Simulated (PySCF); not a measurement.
**ZnI⁺: changing the method**

What do other methods print for ZnI⁺?

Method: method and basis as typed in the scripts; program: PySCF 2.14.0.

6 further runs of the same task are left out: 2 for a known fault of the program, 4 that didn't finish.

### Step 1. The starting structure

ZnI⁺: 2 atoms, charge 1, spin multiplicity 1.

Bond lengths: Zn1–I2 2.297 Å.

### Step 2. The base run

input.py reads:

```python
from pyscf import gto, scf, mp

mol = gto.M(
    atom='Zn 0 0 0; I 0 0 2.297',
    basis='def2-svp',
    ecp={'I': 'def2-svp'},
    charge=1,
    spin=0,
    symmetry=True,
    verbose=4,
)
mf = scf.UHF(mol)
mf.kernel()
mp.MP2(mf).kernel()
mf.dip_moment()
print('orbital energies (hartree):', [e[max(0, n-3):n+3].round(4) for e, n in zip(mf.mo_energy, mol.nelec)])
```

Started as:

```sh
> OMP_NUM_THREADS=1 python input.py
```

The program printed:

```text
[lines on the frontier levels of each cycle are left out]
PySCF version 2.14.0

[INPUT] verbose = 4
[INPUT] num. atoms = 2
[INPUT] num. electrons = 54
[INPUT] charge = 1
[INPUT] spin (= nelec alpha-beta = 2S) = 0
[INPUT] symmetry True subgroup None
[INPUT] Mole.unit = angstrom
[INPUT] Symbol           X                Y                Z      unit          X                Y                Z       unit  Magmom
[INPUT]  1 Zn     0.000000000000   0.000000000000   0.000000000000 AA    0.000000000000   0.000000000000   0.000000000000 Bohr   0.0
[INPUT]  2 I      0.000000000000   0.000000000000   2.297000000000 AA    0.000000000000   0.000000000000   4.340700908126 Bohr   0.0

nuclear repulsion = 172.78315550283
point group symmetry = Coov
symmetry origin: [0.         0.         2.77177287]
symmetry axis x: [1. 0. 0.]
symmetry axis y: [0. 1. 0.]
symmetry axis z: [0. 0. 1.]
num. orbitals of irrep A1 = 21
num. orbitals of irrep E1x = 12
num. orbitals of irrep E1y = 12
num. orbitals of irrep E2x = 5
num. orbitals of irrep E2y = 5
num. orbitals of irrep E3x = 1
num. orbitals of irrep E3y = 1
number of shells = 21
number of NR pGTOs = 134
number of NR cGTOs = 57
basis = def2-svp
ecp = {'I': 'def2-svp'}

******** <class 'pyscf.scf.uhf_symm.SymAdaptedUHF'> ********
method = SymAdaptedUHF
initial guess = minao
damping factor = 0
level_shift factor = 0
DIIS = <class 'pyscf.scf.diis.CDIIS'>
diis_start_cycle = 1
diis_space = 8
diis_damp = 0
SCF conv_tol = 1e-09
SCF conv_tol_grad = None
SCF max_cycles = 50
direct_scf = True
direct_scf_tol = 1e-13
number electrons alpha = 27  beta = 27
Freeze 0 electrons in irreps []
    54 free electrons in irreps A1 E1x E1y E2x E2y E3x E3y
Set gradient conv threshold to 3.16228e-05
init E= -2042.13432630915
cycle= 1 E= -2073.01992388634  delta_E= -30.9  |g|= 1.53  |ddm|= 5.34
cycle= 2 E= -2073.47573868117  delta_E= -0.456  |g|= 0.926  |ddm|= 3.43
cycle= 3 E= -2073.94278759719  delta_E= -0.467  |g|= 0.204  |ddm|= 1.48
cycle= 4 E= -2073.96359363585  delta_E= -0.0208  |g|= 0.0624  |ddm|= 0.289
cycle= 5 E= -2073.96499377885  delta_E= -0.0014  |g|= 0.0158  |ddm|= 0.0576
cycle= 6 E= -2073.96518227019  delta_E= -0.000188  |g|= 0.00334  |ddm|= 0.0277
cycle= 7 E= -2073.9651977573  delta_E= -1.55e-05  |g|= 0.00095  |ddm|= 0.00947
cycle= 8 E= -2073.9651987998  delta_E= -1.04e-06  |g|= 0.000192  |ddm|= 0.00256
cycle= 9 E= -2073.96519886284  delta_E= -6.3e-08  |g|= 5.55e-05  |ddm|= 0.00071
cycle= 10 E= -2073.96519886989  delta_E= -7.05e-09  |g|= 1.91e-05  |ddm|= 0.000232
cycle= 11 E= -2073.96519887078  delta_E= -8.94e-10  |g|= 6.05e-06  |ddm|= 7.31e-05
Extra cycle  E= -2073.96519887087  delta_E= -9.05e-11  |g|= 2.99e-06  |ddm|= 1.72e-05
converged SCF energy = -2073.96519887087  <S^2> = 2.3483437e-12  2S+1 = 1

******** <class 'pyscf.mp.ump2.UMP2'> ********
nocc = (np.int64(27), np.int64(27)), nmo = (57, 57)
E(UMP2) = -2074.44248649308  E_corr = -0.47728762220875
E(SCS-UMP2) = -2074.39332349491  E_corr = -0.428124624035643
E_corr(same-spin) = -0.166869833786373
E_corr(oppo-spin) = -0.310417788422377

WARN: System has nonzero charge 1; the dipole moment is origin-dependent.
Location of origin: [0. 0. 0.]

Dipole moment(X, Y, Z, Debye):  0.00000,  0.00000, -1.33369
orbital energies (hartree): [array([-0.6435, -0.566 , -0.566 , -0.2594, -0.0762, -0.0762]), array([-0.6435, -0.566 , -0.566 , -0.2594, -0.0762, -0.0762])]
```

It took 1.3 s on 1 thread of Intel Xeon Platinum 8488C, shared host; peak memory 0.16 GiB.

In short: E(SCF) = -2073.965199 Eh, 11 cycles, E(MP2) − E(SCF) = -0.47729 Eh.

The bond length is a typed value, not an optimised one. The dipole of an ion depends on the origin.

### Step 3. MP2

Variant 1 changes frozen orbitals: none → 9.

input.py: that of step 2 with these lines changed.

```diff
@@ -13,3 +13,3 @@
 mf.kernel()
-mp.MP2(mf).kernel()
+mp.MP2(mf, frozen=9).kernel()
 mf.dip_moment()
```

Started as:

```sh
> OMP_NUM_THREADS=1 python input.py
```

The program printed:

```text
[lines on the frontier levels of each cycle are left out]
[... 50 set-up lines left out, the same as in an earlier log ...]
init E= -2042.13432630915
cycle= 1 E= -2073.01992388634  delta_E= -30.9  |g|= 1.53  |ddm|= 5.34
cycle= 2 E= -2073.47573868117  delta_E= -0.456  |g|= 0.926  |ddm|= 3.43
cycle= 3 E= -2073.94278759719  delta_E= -0.467  |g|= 0.204  |ddm|= 1.48
cycle= 4 E= -2073.96359363585  delta_E= -0.0208  |g|= 0.0624  |ddm|= 0.289
cycle= 5 E= -2073.96499377885  delta_E= -0.0014  |g|= 0.0158  |ddm|= 0.0576
cycle= 6 E= -2073.96518227019  delta_E= -0.000188  |g|= 0.00334  |ddm|= 0.0277
cycle= 7 E= -2073.9651977573  delta_E= -1.55e-05  |g|= 0.00095  |ddm|= 0.00947
cycle= 8 E= -2073.9651987998  delta_E= -1.04e-06  |g|= 0.000192  |ddm|= 0.00256
cycle= 9 E= -2073.96519886284  delta_E= -6.3e-08  |g|= 5.55e-05  |ddm|= 0.00071
cycle= 10 E= -2073.96519886989  delta_E= -7.05e-09  |g|= 1.91e-05  |ddm|= 0.000232
cycle= 11 E= -2073.96519887078  delta_E= -8.94e-10  |g|= 6.05e-06  |ddm|= 7.31e-05
Extra cycle  E= -2073.96519887087  delta_E= -9.05e-11  |g|= 2.99e-06  |ddm|= 1.72e-05
converged SCF energy = -2073.96519887087  <S^2> = 2.3483437e-12  2S+1 = 1

******** <class 'pyscf.mp.ump2.UMP2'> ********
nocc = (np.int64(18), np.int64(18)), nmo = (48, 48)
frozen orbitals 9
E(UMP2) = -2074.41457479405  E_corr = -0.449375923180927
E(SCS-UMP2) = -2074.36633745704  E_corr = -0.401138586163654
E_corr(same-spin) = -0.159360601907836
E_corr(oppo-spin) = -0.29001532127309

WARN: System has nonzero charge 1; the dipole moment is origin-dependent.
Location of origin: [0. 0. 0.]

Dipole moment(X, Y, Z, Debye):  0.00000,  0.00000, -1.33369
orbital energies (hartree): [array([-0.6435, -0.566 , -0.566 , -0.2594, -0.0762, -0.0762]), array([-0.6435, -0.566 , -0.566 , -0.2594, -0.0762, -0.0762])]
```

Wall time 1.4 s (1 thread of Intel Xeon Platinum 8488C, shared host).

Outcome: E(SCF) = -2073.965199 Eh (no change), 11 cycles, E(MP2) − E(SCF) = -0.44938 Eh.

### Step 4. M06l (UKS)

Variant 2 changes functional: none (Hartree–Fock) → m06l; SCF type: UHF → UKS; step after the SCF: mp2 → analyze.

input.py: that of step 2 with these lines changed.

```diff
@@ -1,2 +1,2 @@
-from pyscf import gto, scf, mp
+from pyscf import gto, dft
 
@@ -11,5 +11,5 @@
 )
-mf = scf.UHF(mol)
+mf = dft.UKS(mol, xc='m06l')
 mf.kernel()
-mp.MP2(mf).kernel()
+mf.mulliken_pop()
 mf.dip_moment()
```

Started as:

```sh
> OMP_NUM_THREADS=1 python input.py
```

The program printed:

```text
[lines on the frontier levels of each cycle are left out]
[... 32 set-up lines left out, the same as in an earlier log ...]
******** <class 'pyscf.dft.uks_symm.SymAdaptedUKS'> ********
method = SymAdaptedUKS
[... 13 set-up lines left out, the same as in an earlier log ...]
XC library pyscf.dft.libxc version 7.0.0
    S. Lehtola, C. Steigemann, M. J.T. Oliveira, and M. A.L. Marques.,  SoftwareX 7, 1–5 (2018)
XC functionals = m06l
    Y. Zhao and D. G. Truhlar.,  J. Chem. Phys. 125, 194101 (2006)
    Y. Zhao and D. G. Truhlar.,  J. Chem. Phys. 125, 194101 (2006)
    Y. Zhao and D. G. Truhlar.,  Theor. Chem. Acc. 120, 215 (2008)
radial grids:
    Treutler-Ahlrichs [JCP 102, 346 (1995); DOI:10.1063/1.469408] (M4) radial grids
[... 1 set-up line left out, the same as in an earlier log ...]
becke partition: Becke, JCP 88, 2547 (1988); DOI:10.1063/1.454033
pruning grids: <function nwchem_prune>
grids dens level: 3
symmetrized grids: True
atomic radii adjust function: <function treutler_atomic_radii_adjust>
small_rho_cutoff = 0
[... 3 set-up lines left out, the same as in an earlier log ...]
tot grids = 42600
init E= -2045.74480006962
cycle= 1 E= -2074.84705670295  delta_E= -29.1  |g|= 2.05  |ddm|= 5.95
cycle= 2 E= -2069.14878228811  delta_E=  5.7  |g|= 2.84  |ddm|= 6.02
cycle= 3 E= -2076.21907138201  delta_E= -7.07  |g|= 0.78  |ddm|= 4.49
cycle= 4 E= -2076.58805474191  delta_E= -0.369  |g|= 0.44  |ddm|= 1.79
cycle= 5 E= -2076.63965766542  delta_E= -0.0516  |g|= 0.189  |ddm|= 0.409
cycle= 6 E= -2076.66035941445  delta_E= -0.0207  |g|= 0.0658  |ddm|= 0.477
cycle= 7 E= -2076.66415369  delta_E= -0.00379  |g|= 0.0155  |ddm|= 0.161
cycle= 8 E= -2076.66425204114  delta_E= -9.84e-05  |g|= 0.00526  |ddm|= 0.0278
cycle= 9 E= -2076.6642777981  delta_E= -2.58e-05  |g|= 0.000193  |ddm|= 0.0124
cycle= 10 E= -2076.66427783202  delta_E= -3.39e-08  |g|= 6.1e-05  |ddm|= 0.000587
cycle= 11 E= -2076.6642778343  delta_E= -2.28e-09  |g|= 3.07e-05  |ddm|= 0.000158
cycle= 12 E= -2076.66427783437  delta_E= -7.55e-11  |g|= 2.74e-05  |ddm|= 1.3e-05
Extra cycle  E= -2076.66427783428  delta_E= 9.46e-11  |g|= 2.59e-05  |ddm|= 5.18e-05
converged SCF energy = -2076.66427783428  <S^2> = 0  2S+1 = 1
 ** Mulliken pop       alpha | beta **
pop of  0 Zn 1s        0.99998 | 0.99998
pop of  0 Zn 2s        0.99987 | 0.99987
pop of  0 Zn 3s        0.99941 | 0.99941
pop of  0 Zn 4s        0.48027 | 0.48027
pop of  0 Zn 5s       -0.03752 | -0.03752
pop of  0 Zn 2px       0.99981 | 0.99981
pop of  0 Zn 2py       0.99981 | 0.99981
pop of  0 Zn 2pz       0.99976 | 0.99976
pop of  0 Zn 3px       1.00010 | 1.00010
pop of  0 Zn 3py       1.00010 | 1.00010
pop of  0 Zn 3pz       1.00041 | 1.00041
pop of  0 Zn 4px       0.05571 | 0.05571
pop of  0 Zn 4py       0.05571 | 0.05571
pop of  0 Zn 4pz       0.06221 | 0.06221
pop of  0 Zn 3dxy      0.80754 | 0.80754
pop of  0 Zn 3dyz      0.80320 | 0.80320
pop of  0 Zn 3dz^2     0.79195 | 0.79195
pop of  0 Zn 3dxz      0.80320 | 0.80320
pop of  0 Zn 3dx2-y2    0.80754 | 0.80754
pop of  0 Zn 4dxy      0.19237 | 0.19237
pop of  0 Zn 4dyz      0.19586 | 0.19586
pop of  0 Zn 4dz^2     0.19578 | 0.19578
pop of  0 Zn 4dxz      0.19586 | 0.19586
pop of  0 Zn 4dx2-y2    0.19237 | 0.19237
pop of  0 Zn 4f-3      0.00000 | 0.00000
pop of  0 Zn 4f-2      0.00000 | 0.00000
pop of  0 Zn 4f-1      0.00001 | 0.00001
pop of  0 Zn 4f+0      0.00001 | 0.00001
pop of  0 Zn 4f+1      0.00001 | 0.00001
pop of  0 Zn 4f+2      0.00000 | 0.00000
pop of  0 Zn 4f+3      0.00000 | 0.00000
pop of  1 I 4s        0.91510 | 0.91510
pop of  1 I 5s        0.11027 | 0.11027
pop of  1 I 6s        0.68472 | 0.68472
pop of  1 I 7s        0.26230 | 0.26230
pop of  1 I 4px       0.48781 | 0.48781
pop of  1 I 4py       0.48781 | 0.48781
pop of  1 I 4pz       0.49866 | 0.49866
pop of  1 I 5px       0.52229 | 0.52229
pop of  1 I 5py       0.52229 | 0.52229
pop of  1 I 5pz       0.50815 | 0.50815
pop of  1 I 6px       0.47228 | 0.47228
pop of  1 I 6py       0.47228 | 0.47228
pop of  1 I 6pz       0.31610 | 0.31610
pop of  1 I 7px       0.45804 | 0.45804
pop of  1 I 7py       0.45804 | 0.45804
pop of  1 I 7pz       0.20393 | 0.20393
pop of  1 I 4dxy      0.98131 | 0.98131
pop of  1 I 4dyz      0.98079 | 0.98079
pop of  1 I 4dz^2     0.98050 | 0.98050
pop of  1 I 4dxz      0.98079 | 0.98079
pop of  1 I 4dx2-y2    0.98131 | 0.98131
pop of  1 I 5dxy      0.01877 | 0.01877
pop of  1 I 5dyz      0.02409 | 0.02409
pop of  1 I 5dz^2     0.02816 | 0.02816
pop of  1 I 5dxz      0.02409 | 0.02409
pop of  1 I 5dx2-y2    0.01877 | 0.01877
In total            27.00000 | 27.00000
 ** Mulliken atomic charges   ( Nelec_alpha | Nelec_beta ) **
charge of  0Zn =      0.79733  (    14.60133     14.60133 )
charge of  1I =      0.20267  (    12.39867     12.39867 )

WARN: System has nonzero charge 1; the dipole moment is origin-dependent.
Location of origin: [0. 0. 0.]

Dipole moment(X, Y, Z, Debye):  0.00000,  0.00000,  0.59802
orbital energies (hartree): [array([-0.5408, -0.4476, -0.4476, -0.3708, -0.2175, -0.2175]), array([-0.5408, -0.4476, -0.4476, -0.3708, -0.2175, -0.2175])]
```

Run time: 5.8 s. Hardware: 1 thread of Intel Xeon Platinum 8488C, shared host.

Outcome: E(SCF) = -2076.664278 Eh, 12 cycles.

### Step 5. Mn15 (UKS)

Variant 3 changes functional: none (Hartree–Fock) → mn15; SCF type: UHF → UKS; step after the SCF: mp2 → analyze.

input.py: that of step 2 with these lines changed.

```diff
@@ -1,2 +1,2 @@
-from pyscf import gto, scf, mp
+from pyscf import gto, dft
 
@@ -11,5 +11,5 @@
 )
-mf = scf.UHF(mol)
+mf = dft.UKS(mol, xc='mn15')
 mf.kernel()
-mp.MP2(mf).kernel()
+mf.mulliken_pop()
 mf.dip_moment()
```

Started as:

```sh
> OMP_NUM_THREADS=1 python input.py
```

The program printed:

```text
[lines on the frontier levels of each cycle are left out]
[... 49 set-up lines left out, the same as in an earlier log ...]
XC functionals = mn15
    H. S. Yu, X. He, S. L. Li, and D. G. Truhlar.,  Chem. Sci. 7, 5032-5051 (2016)
    H. S. Yu, X. He, S. L. Li, and D. G. Truhlar.,  Chem. Sci. 7, 5032-5051 (2016)
[... 13 set-up lines left out, the same as in an earlier log ...]
init E= -2045.62116422413
cycle= 1 E= -2074.34836568882  delta_E= -28.7  |g|= 2.48  |ddm|= 5.97
cycle= 2 E= -2070.45266579982  delta_E=  3.9  |g|= 2.74  |ddm|= 5.74
cycle= 3 E= -2075.52734469238  delta_E= -5.07  |g|= 0.97  |ddm|= 4.24
cycle= 4 E= -2076.03999947984  delta_E= -0.513  |g|= 0.361  |ddm|= 1.29
cycle= 5 E= -2076.07365421448  delta_E= -0.0337  |g|= 0.168  |ddm|= 0.581
cycle= 6 E= -2076.08945309381  delta_E= -0.0158  |g|= 0.026  |ddm|= 0.27
cycle= 7 E= -2076.08969988792  delta_E= -0.000247  |g|= 0.00967  |ddm|= 0.045
cycle= 8 E= -2076.08979506997  delta_E= -9.52e-05  |g|= 0.0018  |ddm|= 0.0215
cycle= 9 E= -2076.08979724178  delta_E= -2.17e-06  |g|= 0.000207  |ddm|= 0.00373
cycle= 10 E= -2076.0897973324  delta_E= -9.06e-08  |g|= 4.13e-05  |ddm|= 0.000911
cycle= 11 E= -2076.08979733416  delta_E= -1.76e-09  |g|= 2.44e-05  |ddm|= 0.000109
cycle= 12 E= -2076.08979733445  delta_E= -2.84e-10  |g|= 1.52e-05  |ddm|= 3.94e-05
Extra cycle  E= -2076.08979733447  delta_E= -1.82e-11  |g|= 1.41e-05  |ddm|= 1.21e-05
converged SCF energy = -2076.08979733447  <S^2> = 3.7307757e-10  2S+1 = 1
 ** Mulliken pop       alpha | beta **
pop of  0 Zn 1s        0.99997 | 0.99997
pop of  0 Zn 2s        0.99964 | 0.99964
pop of  0 Zn 3s        0.99230 | 0.99230
pop of  0 Zn 4s        0.45370 | 0.45372
pop of  0 Zn 5s       -0.01606 | -0.01606
pop of  0 Zn 2px       0.99981 | 0.99981
pop of  0 Zn 2py       0.99981 | 0.99981
pop of  0 Zn 2pz       0.99976 | 0.99976
pop of  0 Zn 3px       0.99786 | 0.99786
pop of  0 Zn 3py       0.99786 | 0.99786
pop of  0 Zn 3pz       0.99770 | 0.99770
pop of  0 Zn 4px       0.05616 | 0.05617
pop of  0 Zn 4py       0.05616 | 0.05617
pop of  0 Zn 4pz       0.06503 | 0.06503
pop of  0 Zn 3dxy      0.80788 | 0.80788
pop of  0 Zn 3dyz      0.80281 | 0.80281
pop of  0 Zn 3dz^2     0.79256 | 0.79256
pop of  0 Zn 3dxz      0.80281 | 0.80281
pop of  0 Zn 3dx2-y2    0.80788 | 0.80788
pop of  0 Zn 4dxy      0.19204 | 0.19204
pop of  0 Zn 4dyz      0.19673 | 0.19673
pop of  0 Zn 4dz^2     0.19751 | 0.19751
pop of  0 Zn 4dxz      0.19673 | 0.19673
pop of  0 Zn 4dx2-y2    0.19204 | 0.19204
pop of  0 Zn 4f-3      0.00000 | 0.00000
pop of  0 Zn 4f-2      0.00000 | 0.00000
pop of  0 Zn 4f-1      0.00001 | 0.00001
pop of  0 Zn 4f+0      0.00001 | 0.00001
pop of  0 Zn 4f+1      0.00001 | 0.00001
pop of  0 Zn 4f+2      0.00000 | 0.00000
pop of  0 Zn 4f+3      0.00000 | 0.00000
pop of  1 I 4s        0.90967 | 0.90967
pop of  1 I 5s        0.10910 | 0.10910
pop of  1 I 6s        0.71302 | 0.71302
pop of  1 I 7s        0.23556 | 0.23556
pop of  1 I 4px       0.48667 | 0.48667
pop of  1 I 4py       0.48667 | 0.48667
pop of  1 I 4pz       0.49684 | 0.49684
pop of  1 I 5px       0.51800 | 0.51800
pop of  1 I 5py       0.51800 | 0.51800
pop of  1 I 5pz       0.50210 | 0.50209
pop of  1 I 6px       0.49412 | 0.49412
pop of  1 I 6py       0.49412 | 0.49412
pop of  1 I 6pz       0.33535 | 0.33534
pop of  1 I 7px       0.44336 | 0.44336
pop of  1 I 7py       0.44336 | 0.44336
pop of  1 I 7pz       0.20698 | 0.20698
pop of  1 I 4dxy      0.97713 | 0.97713
pop of  1 I 4dyz      0.97636 | 0.97636
pop of  1 I 4dz^2     0.97539 | 0.97539
pop of  1 I 4dxz      0.97636 | 0.97636
pop of  1 I 4dx2-y2    0.97713 | 0.97713
pop of  1 I 5dxy      0.02294 | 0.02294
pop of  1 I 5dyz      0.02811 | 0.02811
pop of  1 I 5dz^2     0.03387 | 0.03387
pop of  1 I 5dxz      0.02811 | 0.02811
pop of  1 I 5dx2-y2    0.02294 | 0.02294
In total            27.00000 | 27.00000
 ** Mulliken atomic charges   ( Nelec_alpha | Nelec_beta ) **
charge of  0Zn =      0.82254  (    14.58872     14.58874 )
charge of  1I =      0.17746  (    12.41128     12.41126 )

WARN: System has nonzero charge 1; the dipole moment is origin-dependent.
Location of origin: [0. 0. 0.]

Dipole moment(X, Y, Z, Debye):  0.00000,  0.00000,  0.25160
orbital energies (hartree): [array([-0.5905, -0.5054, -0.5054, -0.3389, -0.1832, -0.1832]), array([-0.5905, -0.5054, -0.5054, -0.3389, -0.1832, -0.1832])]
```

Wall time 6.2 s (1 thread of Intel Xeon Platinum 8488C, shared host).

This run: E(SCF) = -2076.089797 Eh, 12 cycles.

### Step 6. Revpbe (UKS)

Variant 4 changes functional: none (Hartree–Fock) → revpbe; SCF type: UHF → UKS; step after the SCF: mp2 → analyze.

input.py: that of step 2 with these lines changed.

```diff
@@ -1,2 +1,2 @@
-from pyscf import gto, scf, mp
+from pyscf import gto, dft
 
@@ -11,5 +11,5 @@
 )
-mf = scf.UHF(mol)
+mf = dft.UKS(mol, xc='revpbe')
 mf.kernel()
-mp.MP2(mf).kernel()
+mf.mulliken_pop()
 mf.dip_moment()
```

Started as:

```sh
> OMP_NUM_THREADS=1 python input.py
```

The program printed:

```text
[lines on the frontier levels of each cycle are left out]
[... 49 set-up lines left out, the same as in an earlier log ...]
XC functionals = revpbe
    Y. Zhang and W. Yang.,  Phys. Rev. Lett. 80, 890 (1998)
    J. P. Perdew, K. Burke, and M. Ernzerhof.,  Phys. Rev. Lett. 77, 3865 (1996)
    J. P. Perdew, K. Burke, and M. Ernzerhof.,  Phys. Rev. Lett. 78, 1396 (1997)
[... 13 set-up lines left out, the same as in an earlier log ...]
init E= -2045.70872948292
cycle= 1 E= -2074.15481827018  delta_E= -28.4  |g|= 2.59  |ddm|=  6.2
cycle= 2 E= -2067.46423219443  delta_E= 6.69  |g|= 3.26  |ddm|= 6.57
cycle= 3 E= -2075.69480549308  delta_E= -8.23  |g|=  1.2  |ddm|= 5.01
cycle= 4 E= -2076.37636229253  delta_E= -0.682  |g|= 0.529  |ddm|= 1.59

cycle= 5 E= -2075.8164128519  delta_E= 0.56  |g|= 0.615  |ddm|= 2.18
cycle= 6 E= -2076.4467240947  delta_E= -0.63  |g|= 0.175  |ddm|= 2.17
cycle= 7 E= -2076.47033732514  delta_E= -0.0236  |g|= 0.0282  |ddm|= 0.298
cycle= 8 E= -2076.47083589098  delta_E= -0.000499  |g|= 0.0187  |ddm|= 0.115
cycle= 9 E= -2076.47119651281  delta_E= -0.000361  |g|= 0.002  |ddm|= 0.0444
cycle= 10 E= -2076.47119801121  delta_E= -1.5e-06  |g|= 0.000793  |ddm|= 0.00286
cycle= 11 E= -2076.47119869169  delta_E= -6.8e-07  |g|= 0.000104  |ddm|= 0.0022
cycle= 12 E= -2076.47119870093  delta_E= -9.25e-09  |g|= 7.35e-06  |ddm|= 0.000225
cycle= 13 E= -2076.47119870095  delta_E= -1.59e-11  |g|= 3.84e-06  |ddm|= 1.29e-05
Extra cycle  E= -2076.47119870091  delta_E= 4.32e-11  |g|= 8.63e-06  |ddm|= 2.34e-05
converged SCF energy = -2076.47119870091  <S^2> = 3.5527137e-15  2S+1 = 1
 ** Mulliken pop       alpha | beta **
pop of  0 Zn 1s        0.99998 | 0.99998
pop of  0 Zn 2s        0.99983 | 0.99983
pop of  0 Zn 3s        0.99800 | 0.99800
pop of  0 Zn 4s        0.48903 | 0.48903
pop of  0 Zn 5s       -0.02575 | -0.02575
pop of  0 Zn 2px       0.99980 | 0.99980
pop of  0 Zn 2py       0.99980 | 0.99980
pop of  0 Zn 2pz       0.99975 | 0.99975
pop of  0 Zn 3px       0.99953 | 0.99953
pop of  0 Zn 3py       0.99953 | 0.99953
pop of  0 Zn 3pz       0.99955 | 0.99955
pop of  0 Zn 4px       0.05546 | 0.05546
pop of  0 Zn 4py       0.05546 | 0.05546
pop of  0 Zn 4pz       0.05445 | 0.05445
pop of  0 Zn 3dxy      0.80523 | 0.80523
pop of  0 Zn 3dyz      0.80067 | 0.80067
pop of  0 Zn 3dz^2     0.78850 | 0.78850
pop of  0 Zn 3dxz      0.80067 | 0.80067
pop of  0 Zn 3dx2-y2    0.80523 | 0.80523
pop of  0 Zn 4dxy      0.19468 | 0.19468
pop of  0 Zn 4dyz      0.19817 | 0.19817
pop of  0 Zn 4dz^2     0.19884 | 0.19884
pop of  0 Zn 4dxz      0.19817 | 0.19817
pop of  0 Zn 4dx2-y2    0.19468 | 0.19468
pop of  0 Zn 4f-3      0.00000 | 0.00000
pop of  0 Zn 4f-2      0.00000 | 0.00000
pop of  0 Zn 4f-1      0.00001 | 0.00001
pop of  0 Zn 4f+0      0.00001 | 0.00001
pop of  0 Zn 4f+1      0.00001 | 0.00001
pop of  0 Zn 4f+2      0.00000 | 0.00000
pop of  0 Zn 4f+3      0.00000 | 0.00000
pop of  1 I 4s        0.91447 | 0.91447
pop of  1 I 5s        0.11174 | 0.11174
pop of  1 I 6s        0.70761 | 0.70761
pop of  1 I 7s        0.23681 | 0.23681
pop of  1 I 4px       0.48625 | 0.48625
pop of  1 I 4py       0.48625 | 0.48625
pop of  1 I 4pz       0.49791 | 0.49791
pop of  1 I 5px       0.52351 | 0.52351
pop of  1 I 5py       0.52351 | 0.52351
pop of  1 I 5pz       0.50816 | 0.50816
pop of  1 I 6px       0.49207 | 0.49207
pop of  1 I 6py       0.49207 | 0.49207
pop of  1 I 6pz       0.32139 | 0.32139
pop of  1 I 7px       0.43972 | 0.43972
pop of  1 I 7py       0.43972 | 0.43972
pop of  1 I 7pz       0.19049 | 0.19049
pop of  1 I 4dxy      0.97971 | 0.97971
pop of  1 I 4dyz      0.97893 | 0.97893
pop of  1 I 4dz^2     0.97830 | 0.97830
pop of  1 I 4dxz      0.97893 | 0.97893
pop of  1 I 4dx2-y2    0.97971 | 0.97971
pop of  1 I 5dxy      0.02038 | 0.02038
pop of  1 I 5dyz      0.02587 | 0.02587
pop of  1 I 5dz^2     0.03094 | 0.03094
pop of  1 I 5dxz      0.02587 | 0.02587
pop of  1 I 5dx2-y2    0.02038 | 0.02038
In total            27.00000 | 27.00000
 ** Mulliken atomic charges   ( Nelec_alpha | Nelec_beta ) **
charge of  0Zn =      0.78144  (    14.60928     14.60928 )
charge of  1I =      0.21856  (    12.39072     12.39072 )

WARN: System has nonzero charge 1; the dipole moment is origin-dependent.
Location of origin: [0. 0. 0.]

Dipole moment(X, Y, Z, Debye):  0.00000,  0.00000,  0.92946
orbital energies (hartree): [array([-0.5412, -0.4474, -0.4474, -0.3969, -0.2297, -0.2297]), array([-0.5412, -0.4474, -0.4474, -0.3969, -0.2297, -0.2297])]
```

Run time: 3.6 s. Hardware: 1 thread of Intel Xeon Platinum 8488C, shared host.

Result: E(SCF) = -2076.471199 Eh, 13 cycles.

(Continued in part 2 of 2.)
